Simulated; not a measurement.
# TmN: a trial structure relaxed, part 2 of 2

The task: take a trial cell of TmN to zero force and stress.

DFT PBE, scalar-relativistic, plane waves, PAW; 4f electrons in the core of a trivalent norm-conserving potential.

### 4 Final relaxation

The end of the coarse run is made exact in the group found at a tolerance of 0.06 Å and reduced to its primitive cell.

input.yaml

```yaml
crystal:
  lattice:
    - [0.0, 2.5805966569, 2.5805966569]
    - [2.5805966569, 0.0, 2.5805966569]
    - [2.5805966569, 2.5805966569, 0.0]
  atoms:
    - { symbol: Tm, position: [0.25, 0.25, 0.25] }
    - { symbol: "N", position: [0.0, 0.0, 0.0] }
basis:
  ecutwfc: 690
kpoints:
  mp_grid: { grid: [10, 10, 10] }
hamiltonian:
  xc: pbe
  pseudopotentials:
    kind: paw
    paw: { Tm: "pseudopotentials/pbe/nc/lanthanide_3plus/Tm.nc.paw" }
scf:
  occupations: { method: gaussian, width: 0.02 }
output:
  forces: true
  stress: true
  eigenvalues: true
  write_density: true
  write_potential: true
  elf: true
  volumetric_format: npy
relax:
  adjacent_minimum: "off"
  f_tol: 0.01
  max_steps: 80
  cell: { stress_tol: 0.05 }
```

The run is started by

```bash
$ dft run input.yaml --threads 1 --pin off --max-ram 2560MiB --backend cpu --events-out ev --progress --plain --runs-dir out
```

The log of the run:

```text
Warning: RAYON_NUM_THREADS=1 ignored (pool sized by the plan → 1); use --threads N
Tm: read from a norm-conserving record beside PAW files; such a site has no one-centre terms, and under a hybrid no exact exchange with its core (scaled_semilocal), whatever hamiltonian.pseudopotentials.frozen_core_exchange says
Engine: dft, x86_64-unknown-linux-gnu
Pseudopotentials: kind: paw
Pseudopotential: Tm, nc, valence charge 11, recommended cutoff 680.284656 eV (normal), <dir>
Pseudopotential: N, paw, valence charge 5, recommended cutoff 420 eV (normal), N.paw
Functional definition: PBE
  parameter kappa = 0.804
  parameter beta = 0.06672455060314922
  exchange = pbe_x(kappa = kappa, mu = beta*pi^2/3)
  correlation = pbe_c(beta = beta)
Crystal: 2 atoms, lattice volume = 34.371 Å³
Basis set: ecut = 690 eV, 1411 PW (Γ), exchange–correlation on 64×64×64 points (8 copies of the dense FFT grid, shifted against one another)
Bands: 12, of which v1, the nominal top of the filled ones, is band 8 counted from 1 (7 counted from 0)
Symmetry: 24 space group operations
Space group: F-43m (ITA 216), of the structure as read, at distance tolerance 3.3e-5 Å
k-points: 47 of 1000 (time reversal used)
Non-local potential: Tm, projectors of the file, l = 0: 2, l = 1: 2, l = 2: 2, l = 3: 1
Non-local potential: N, projectors of the file, l = 0: 2, l = 1: 2, l = 2: 1
PAW form: soft (Blöchl's): semilocal exchange-correlation on the pseudo side does not see the compensation charge
PAW one-centre angular grid: N, 110 points (default); XC on 64 Gauss nodes
Initial density: superposition of atomic densities (chi_scale 0.1, normalization cell, long waves kept (reshape's long-wave potential 0.00 eV rms))
Initial wavefunctions: pseudopotential atomic-orbital guess
Functional: x = pbe(κ = 0.804, μ = 0.2195149727645171), c = pbe(β = 0.06672455060314922)
SCF iter   1: F=—  HF=-1635.667677 eV  |F-HF|=—  |Δ(HF+E_count)|=         —  Δρ=7.42e-2  dr2=3.06e0  ethr=3.10e-3  ⟨swp⟩=5.9  Hψ=2948  notcnv=0
preconditioner: auto → none  [insulator: Δε(μ)=3.153 eV  Ē_g=18.626 eV  σ=0.020 eV  W_gap=1.00  n_scr=8 (ndim 8)  ℏωp=23.7 eV  f_vac=0.000  D(μ)=0.00/eV (n_scr^D=0)  ε∞_Penn≈2.6]
SCF iter   2: F=—  HF=-1635.394090 eV  |F-HF|=—  |Δ(HF+E_count)|=   2.74e-1  Δρ=7.90e-2  dr2=1.98e0  ethr=3.10e-3  ⟨swp⟩=3.0  Hψ=1454  notcnv=0
SCF iter   3: F=—  HF=-1634.972321 eV  |F-HF|=—  |Δ(HF+E_count)|=   4.22e-1  Δρ=1.84e-2  dr2=9.10e-2  ethr=3.10e-3  ⟨swp⟩=2.3  Hψ=982  notcnv=0
SCF iter   4: F=—  HF=-1634.969078 eV  |F-HF|=—  |Δ(HF+E_count)|=   3.24e-3  Δρ=1.86e-3  dr2=7.02e-4  ethr=5.69e-4  ⟨swp⟩=2.3  Hψ=1093  notcnv=0
SCF iter   5: F=—  HF=-1634.969625 eV  |F-HF|=—  |Δ(HF+E_count)|=   5.47e-4  Δρ=4.14e-4  dr2=2.12e-5  ethr=4.39e-6  ⟨swp⟩=2.8  Hψ=961  notcnv=0
SCF iter   6: F=—  HF=-1634.969647 eV  |F-HF|=—  |Δ(HF+E_count)|=   2.12e-5  Δρ=4.30e-5  dr2=4.27e-7  ethr=1.33e-7  ⟨swp⟩=2.5  Hψ=882  notcnv=0
SCF iter   7: F=-1634.969646 eV  HF=-1634.969646 eV  |F-HF|=3.88e-9  |Δ(HF+E_count)|=   1.39e-7  Δρ=6.71e-6  dr2=4.53e-9  ethr=6.25e-10  ⟨swp⟩=9.2  Hψ=4205  notcnv=0
SCF 1 converged in 7 iterations: F = -1634.969646 eV  dr2 = 4.53e-9
relax step   1: F+E_penalty+E_count = -1634.96964649 eV  Δ(F+E_penalty+E_count) = +0.000e0 eV  max|allowed force component| = 3.146e-16 eV/Å  Δτ_max = 0.0000 Å  P = +0.124 GPa  Ω = 34.371 Å³  (7 SCF iters, dr2 threshold 1.00e-7 eV, accepted)
Crystal: 2 atoms, lattice volume = 34.416 Å³
Initial density: handed on by an earlier stage of this run
Initial wavefunctions: those handed on with the density
iter 1 solved again at ethr=9.52e-8 eV; its pass at ethr=3.10e-3 eV (dr2=1.52e-5 eV) is discarded
SCF iter   1: F=—  HF=-1634.969586 eV  |F-HF|=—  |Δ(HF+E_count)|=         —  Δρ=1.82e-4  dr2=1.47e-5  ethr=9.52e-8  ⟨swp⟩=2.2  Hψ=3699  notcnv=0
preconditioner: auto → none  [insulator: Δε(μ)=2.019 eV  Ē_g=18.043 eV  σ=0.020 eV  W_gap=1.00  n_scr=8 (ndim 8)  ℏωp=23.7 eV  f_vac=0.000  D(μ)=0.00/eV (n_scr^D=0)  ε∞_Penn≈2.7]
SCF iter   2: F=—  HF=-1634.969579 eV  |F-HF|=—  |Δ(HF+E_count)|=   7.05e-6  Δρ=4.66e-5  dr2=9.78e-7  ethr=9.17e-8  ⟨swp⟩=2.0  Hψ=661  notcnv=0
SCF iter   3: F=—  HF=-1634.969579 eV  |F-HF|=—  |Δ(HF+E_count)|=   4.23e-8  Δρ=1.29e-5  dr2=5.61e-8  ethr=6.11e-9  ⟨swp⟩=2.3  Hψ=786  notcnv=0
iter 4 did not close the SCF: its close was put off for the readings that it lacked (scf_convergence_deferred on its scf_iter line)
SCF iter   4: F=-1634.969579 eV  HF=-1634.969579 eV  |F-HF|=3.41e-10  |Δ(HF+E_count)|=   1.33e-8  Δρ=1.41e-6  dr2=4.67e-10  ethr=3.51e-10  ⟨swp⟩=2.0  Hψ=710  notcnv=0
iter 5 did not close the SCF: its close was put off for the readings that it lacked (scf_convergence_deferred on its scf_iter line)
SCF iter   5: F=-1634.969579 eV  HF=-1634.969579 eV  |F-HF|=1.36e-11  |Δ(HF+E_count)|=  3.48e-10  Δρ=2.35e-7  dr2=1.16e-11  ethr=2.92e-12  ⟨swp⟩=2.1  Hψ=898  notcnv=0
SCF iter   6: F=-1634.969579 eV  HF=-1634.969579 eV  |F-HF|=4.55e-13  |Δ(HF+E_count)|=  1.84e-11  Δρ=3.33e-8  dr2=3.25e-13  ethr=1.00e-12  ⟨swp⟩=4.5  Hψ=2353  notcnv=0
SCF 2 converged in 6 iterations: F = -1634.969579 eV  dr2 = 3.25e-13
relax step   2: F+E_penalty+E_count = -1634.96957878 eV  Δ(F+E_penalty+E_count) = +6.771e-5 eV  max|allowed force component| = 1.249e-16 eV/Å  Δτ_max = 0.0000 Å  P = -0.038 GPa  Ω = 34.416 Å³  energy of the carried Pulay correction = -7.971e-5 eV  (6 SCF iters, accepted)
Initial wavefunctions: pseudopotential atomic-orbital guess (no wavefunctions were taken with the density)
iter 1 solved again at ethr=6.64e-8 eV; its pass at ethr=3.10e-3 eV (dr2=1.06e-5 eV) is discarded
SCF iter   1: F=—  HF=-1634.969641 eV  |F-HF|=—  |Δ(HF+E_count)|=         —  Δρ=4.20e-6  dr2=4.09e-10  ethr=6.64e-8  ⟨swp⟩=3.0  Hψ=4804  notcnv=0
eigensolver tolerance schedule: the retry pair's looser diagonalisation over-reported the residual by 26001.86 of it (diagonalisation noise at 1.26 of the residual, at the tolerance the schedule requests for it); recorded, not acted on — ethr = c·dr2/N_el stays at c = 1.0e-1
preconditioner: auto → none  [insulator: Δε(μ)=2.020 eV  Ē_g=18.044 eV  σ=0.020 eV  W_gap=1.00  n_scr=8 (ndim 8)  ℏωp=23.7 eV  f_vac=0.000  D(μ)=0.00/eV (n_scr^D=0)  ε∞_Penn≈2.7]
SCF iter   2: F=—  HF=-1634.969636 eV  |F-HF|=—  |Δ(HF+E_count)|=   4.78e-6  Δρ=2.11e-6  dr2=1.34e-10  ethr=2.55e-12  ⟨swp⟩=3.0  Hψ=1260  notcnv=0
iter 3 did not close the SCF: its close was put off for the readings that it lacked (scf_convergence_deferred on its scf_iter line)
SCF iter   3: F=-1634.969636 eV  HF=-1634.969636 eV  |F-HF|=5.34e-11  |Δ(HF+E_count)|=  3.51e-10  Δρ=7.45e-7  dr2=1.30e-11  ethr=1.00e-12  ⟨swp⟩=2.9  Hψ=922  notcnv=0
iter 4 did not close the SCF: its close was put off for the readings that it lacked (scf_convergence_deferred on its scf_iter line)
SCF iter   4: F=-1634.969636 eV  HF=-1634.969636 eV  |F-HF|=2.27e-13  |Δ(HF+E_count)|=  5.50e-11  Δρ=5.71e-8  dr2=1.02e-12  ethr=1.00e-12  ⟨swp⟩=1.0  Hψ=564  notcnv=0
iter 5 did not close the SCF: its close was put off for the readings that it lacked (scf_convergence_deferred on its scf_iter line)
SCF iter   5: F=-1634.969636 eV  HF=-1634.969636 eV  |F-HF|=4.55e-13  |Δ(HF+E_count)|=    0.00e0  Δρ=2.24e-8  dr2=1.42e-13  ethr=1.00e-12  ⟨swp⟩=1.0  Hψ=564  notcnv=0
iter 6 did not close the SCF: its close was put off for the readings that it lacked (scf_convergence_deferred on its scf_iter line)
SCF iter   6: F=-1634.969636 eV  HF=-1634.969636 eV  |F-HF|=2.27e-13  |Δ(HF+E_count)|=  2.27e-13  Δρ=8.80e-9  dr2=2.20e-14  ethr=1.00e-12  ⟨swp⟩=1.0  Hψ=564  notcnv=0
SCF iter   7: F=-1634.969636 eV  HF=-1634.969636 eV  |F-HF|=4.55e-13  |Δ(HF+E_count)|=  4.55e-13  Δρ=1.29e-9  dr2=2.40e-16  ethr=1.00e-12  ⟨swp⟩=3.0  Hψ=1824  notcnv=0
SCF 3 converged in 7 iterations: F = -1634.969636 eV  dr2 = 2.40e-16
relax step   3: F+E_penalty+E_count = -1634.96963603 eV  Δ(F+E_penalty+E_count) = -5.725e-5 eV  max|allowed force component| = 1.388e-16 eV/Å  Δτ_max = 0.0000 Å  P = -0.035 GPa  Ω = 34.416 Å³  stress off target by 3.48e-2 GPa  SCF on the basis re-selected at this cell (its energy is not comparable with the rows above)  (7 SCF iters)
basis re-selected at this cell: Δ(F+E_penalty+E_count) = -5.725e-5 eV, ΔP = +0.004 GPa vs the last step (what re-selecting the basis moved, of the pressure what is left beyond the Pulay correction that the steps carried, after the strain that the cell walked since its last selection, with what the two solves' SCF thresholds leave and, on support functions, any second-order correction that the steps lacked; it is no measure of the basis error at this ecutwfc). This SCF's stress stands 3.48e-2 GPa from its target on what of the cell is left free (relax.cell.stress_tol is 5.00e-2 GPa) and its largest allowed force component is 1.39e-16 eV/Å (relax.f_tol is 1.00e-2 eV/Å): within both
SCF converged after 7 iterations
Free energy (F): -1634.969636 eV
Harris-Foulkes:  -1634.969636 eV  (|F-HF|=4.55e-13)
Internal energy: -1634.969636 eV  (E = F + TS)
E sigma→0 (E₀):  -1634.969636 eV
Fermi energy:    9.895381 eV
--- Per-component energies (eV) ---
  E_band       = -126.071317
  E_kinetic    = 444.362665
  E_local      = -799.870237  (includes V_loc(G=0)·N_el)
  E_nonlocal   = 27.981173
  E_hartree    = 254.731149
  E_xc         = -378.809694
  E_vxc        = -289.270579  (∫ρ·V_xc dr)
  E_paw        = -126.977053  (= ΣΔE_a)
  E_vpaw       = -18.736640  (= ΣTr[D̂ρ^β])
  E_aug_tail   = 0.000002  (compensation charges beyond the density's cutoff)
  E_ewald      = -1056.387642
  E_smearing   = -0.000000  (= −TS)
  E_closure    = 0.000000  (closes the sum)
  Σ components = -1634.969636   (vs F -1634.969636, Δ=0.00e0)
--- Forces (eV/Å), atoms counted from 1 ---
  atom   1  Tm     0.00000000     0.00000000     0.00000000
  atom   2  N     -0.00000000    -0.00000000    -0.00000000
  max |Σ_I F_I| component: 9.25e-17 eV/Å
--- Stress (GPa, compression-positive) ---
       -0.034816      -0.000000      -0.000000
       -0.000000      -0.034816       0.000000
       -0.000000       0.000000      -0.034816
  P = ⅓ Tr σ = -0.0348 GPa (-0.348 kbar)
--- Band table (eV; the first three rows and the last of 47) ---
  k-point 0: bands = ["-41.0861", "-13.8526", "-13.8526", "-13.8526", "-3.3377", "7.2707", "7.2707", "7.2707", "10.9053", "14.9664", "14.9664", "18.3574"]
  k-point 1: bands = ["-41.0836", "-13.9122", "-13.8597", "-13.8597", "-3.2343", "7.0490", "7.3339", "7.3339", "11.4269", "14.7747", "14.7747", "18.0878"]
  k-point 2: bands = ["-41.0772", "-14.0631", "-13.8777", "-13.8777", "-2.9780", "6.7384", "7.4885", "7.4885", "12.5200", "14.5101", "14.5101", "17.5541"]
  k-point 46: bands = ["-41.0518", "-14.3463", "-14.1313", "-14.0408", "-2.0880", "6.8284", "7.8167", "8.8849", "11.2219", "13.8373", "16.2260", "17.3922"]
--- Relaxed structure (2 steps of the walk, 2 accepted, 1 SCFs on fresh bases) ---
  F+E_penalty+E_count = -1634.96963603 eV   max|allowed force component| = 1.388e-16 eV/Å   (the final SCF, on the basis selected at the relaxed cell)
  cell:  # Å, volume = 34.4160 Å³
    - [-2.1910099741451038e-33, 2.5817255857549974, 2.5817255857549974]
    - [2.5817255857549974, 1.681472770855545e-33, 2.5817255857549974]
    - [2.5817255857549974, 2.5817255857549974, 2.649593457105707e-33]
  atoms:
    - { symbol: Tm, position: [0.25, 0.25, 0.25] }
    - { symbol: N, position: [-1.1567834151138693e-33, 1.007521038970144e-33, 1.380676979329457e-33] }
```

It took 30 s on 1 thread of Intel Xeon at 2.50GHz (Skylake/Cascade Lake), shared host; peak memory 0.37 GiB.

Relaxation path:

| step | E - E(step 1) (eV/cell) | largest force component (eV/Å) | pressure (GPa) | volume (Å³) |
| --- | --- | --- | --- | --- |
| 1 | 0.0000 | 0.0000 | 0.12 | 34.37 |
| 2 | 0.0001 | 0.0000 | -0.04 | 34.42 |
| 3 | 0.0000 | 0.0000 | -0.03 | 34.42 |

Step 1 is the start. Step 3 repeats the geometry before it on a plane-wave basis chosen anew for that cell, so its energy need not be comparable with the rows above.

Lengths and angles in the start's conventional setting:

|  | before | after | change |
| --- | --- | --- | --- |
| a (Å) | 5.161 | 5.163 | 0.0 % |
| b (Å) | 5.161 | 5.163 | 0.0 % |
| c (Å) | 5.161 | 5.163 | 0.0 % |
| volume (Å³/atom) | 17.19 | 17.21 | +0.1 % |
| shortest distance (Å) | 2.235 | 2.236 | 0.0 % |
| space group (0.01 Å) | F-43m | F-43m | same |

The run keeps the 24 symmetry operations of the start, so it could not have lowered the symmetry.

The maps below are laid out on this run's own conventional cell (a, b, c = 5.163, 5.163, 5.163 Å).

Density in a lattice plane of the grid's cell (edges 5.16 and 5.16 Å, at 0.000 of the third edge), which holds N.

Values in e/Å³, 12 rows by 12 columns:
```
2.70 1.59 0.48 0.15 0.07 0.04 0.04 0.04 0.07 0.16 0.48 1.60
0.67 0.48 0.24 0.13 0.08 0.07 0.06 0.07 0.08 0.13 0.24 0.48
0.18 0.16 0.13 0.12 0.13 0.15 0.18 0.16 0.13 0.12 0.13 0.16
0.07 0.07 0.08 0.13 0.24 0.48 0.67 0.48 0.24 0.13 0.08 0.07
0.04 0.04 0.07 0.16 0.48 1.59 2.70 1.60 0.48 0.16 0.07 0.04
0.03 0.04 0.07 0.18 0.67 2.70 3.51 2.70 0.67 0.18 0.06 0.04
0.04 0.04 0.07 0.16 0.48 1.60 2.70 1.59 0.48 0.15 0.07 0.04
0.06 0.07 0.08 0.13 0.24 0.48 0.67 0.48 0.24 0.13 0.08 0.07
0.18 0.16 0.13 0.12 0.13 0.16 0.18 0.16 0.13 0.12 0.13 0.15
0.67 0.48 0.24 0.13 0.08 0.07 0.07 0.07 0.08 0.13 0.24 0.48
2.70 1.60 0.48 0.16 0.07 0.04 0.04 0.04 0.07 0.16 0.48 1.59
3.51 2.70 0.67 0.18 0.06 0.04 0.03 0.04 0.07 0.18 0.67 2.70
```
Columns run along the first of these edges and rows up along the second, over one cell in 12 and 12 even steps from the bottom left corner. Atoms in the plane (fractional): N at (0.00, 0.00), N at (0.50, 0.50).

ELF in the same plane.

Values, 12 rows by 12 columns:
```
0.66 0.81 0.70 0.28 0.07 0.05 0.05 0.05 0.07 0.28 0.70 0.81
0.80 0.70 0.31 0.08 0.04 0.07 0.14 0.07 0.04 0.08 0.31 0.70
0.51 0.28 0.08 0.05 0.08 0.28 0.51 0.29 0.08 0.05 0.08 0.28
0.14 0.07 0.04 0.08 0.31 0.70 0.80 0.70 0.31 0.08 0.04 0.07
0.05 0.05 0.07 0.28 0.70 0.81 0.66 0.81 0.70 0.29 0.07 0.05
0.05 0.05 0.14 0.51 0.80 0.66 0.01 0.66 0.80 0.51 0.14 0.05
0.05 0.05 0.07 0.28 0.70 0.81 0.66 0.81 0.70 0.28 0.07 0.05
0.14 0.07 0.04 0.08 0.31 0.70 0.80 0.70 0.31 0.08 0.04 0.07
0.51 0.29 0.08 0.05 0.08 0.28 0.51 0.28 0.08 0.05 0.08 0.28
0.80 0.70 0.31 0.08 0.04 0.07 0.14 0.07 0.04 0.08 0.31 0.70
0.66 0.81 0.70 0.29 0.07 0.05 0.05 0.05 0.07 0.28 0.70 0.81
0.01 0.66 0.80 0.51 0.14 0.05 0.05 0.05 0.14 0.51 0.80 0.66
```
Columns run along the first of these edges and rows up along the second, over one cell in 12 and 12 even steps from the bottom left corner. Atoms in the plane (fractional): N at (0.00, 0.00), N at (0.50, 0.50).

Both are smooth fields of the valence electrons: close to the nuclei they are not physical.

Maxima of ELF outside the ion cores: 0.83 beside N, off the lines to its neighbours, 0.8 Å from N; 0.83 in the shell around N, 0.7 Å from N.

### 5 A run with other settings

input.yaml

```yaml
crystal:
  lattice:
    - [0.0, 2.5817255858, 2.5817255858]
    - [2.5817255858, 0.0, 2.5817255858]
    - [2.5817255858, 2.5817255858, 0.0]
  atoms:
    - { symbol: Tm, position: [0.25, 0.25, 0.25] }
    - { symbol: "N", position: [0.0, 0.0, 0.0] }
basis:
  ecutwfc: 690
kpoints:
  mp_grid: { grid: [10, 10, 10] }
hamiltonian:
  xc: pbe
  pseudopotentials:
    kind: paw
    paw: { Tm: "pseudopotentials/pbe/nc/lanthanide_3plus/Tm.nc.paw" }
scf:
  occupations: { method: gaussian, width: 0.02 }
  NELM: 60
  max_iter: 50
output:
  forces: true
  eigenvalues: true
  stress: true
```

The run is started by

```bash
$ dft run input.yaml --threads 1 --pin off --max-ram 2560MiB --backend cpu --events-out ev --progress --plain --runs-dir out
```

The log of the run:

```text
Error: YAML parse error: error: line 20 column 3: unknown field `NELM`, expected one of max_iter, algorithm, n_extra_bands, self_checks, convergence, lower_state_search, omitted_lower_state_checks, lower_solution_reach, mixing, occupations, eigensolver, initial_density, exx
  --> <input>:20:3
   |
18 | scf:
19 |   occupations: { method: gaussian, width: 0.02 }
20 |   NELM: 60
   |   ^ unknown field `NELM`, expected one of max_iter, algorithm, n_extra_bands, self_checks, convergence, lower_state_search, omitted_lower_state_checks, lower_solution_reach, mixing, occupations, eigensolver, initial_density, exx
21 |   max_iter: 50
22 | output:
   |
```

Wall time 0.05 s (1 thread of Intel Xeon at 2.50GHz (Skylake/Cascade Lake), shared host); peak memory 0.027 GiB.

### 6 Diagnosis

The run ended at the input check. Its message: «line 20 column 3: unknown field `NELM`, expected one of max_iter, algorithm, n_extra_bands, self_checks, convergence, ...»

In the input, scf.NELM is 60. The input holds a keyword that this program doesn't have at that place; such names come from other codes or other sections.

What to do: delete scf.NELM.

### 7 Summary of results

What follows sums up all 2 parts. Changes of volume or cell count from the first structure of part 1.

```
                                                              quantity                                                                      value
                                symmetry at the end (tolerance 0.02 Å)                                                space group F-43m (No. 216)
                                                     conventional cell  a = 5.163 Å, b = 5.163 Å, c = 5.163 Å, α = 90.00°, β = 90.00°, γ = 90.00°
                                                                volume                                                              17.21 Å³/atom
energy over the elements (uncorrected; H, N, O, F and Cl as molecules)                                                              -1.55 eV/atom
                                                       gap on the mesh                                                                    2.02 eV
```

What this shows: The space group F-43m (No. 216) is kept, and the volume per atom grows by 7.6 % from the first guess. It lies below the elements, which doesn't yet make it stable: competing phases were not computed in this session. No finished test with a distortion of lower symmetry is shown, so the end may be a saddle point. These runs have no spin-orbit coupling; with Tm it would split and shift bands. The lanthanide's 4f electrons sit in the core of its potential, so it is trivalent by construction and shows no f bands or moments.
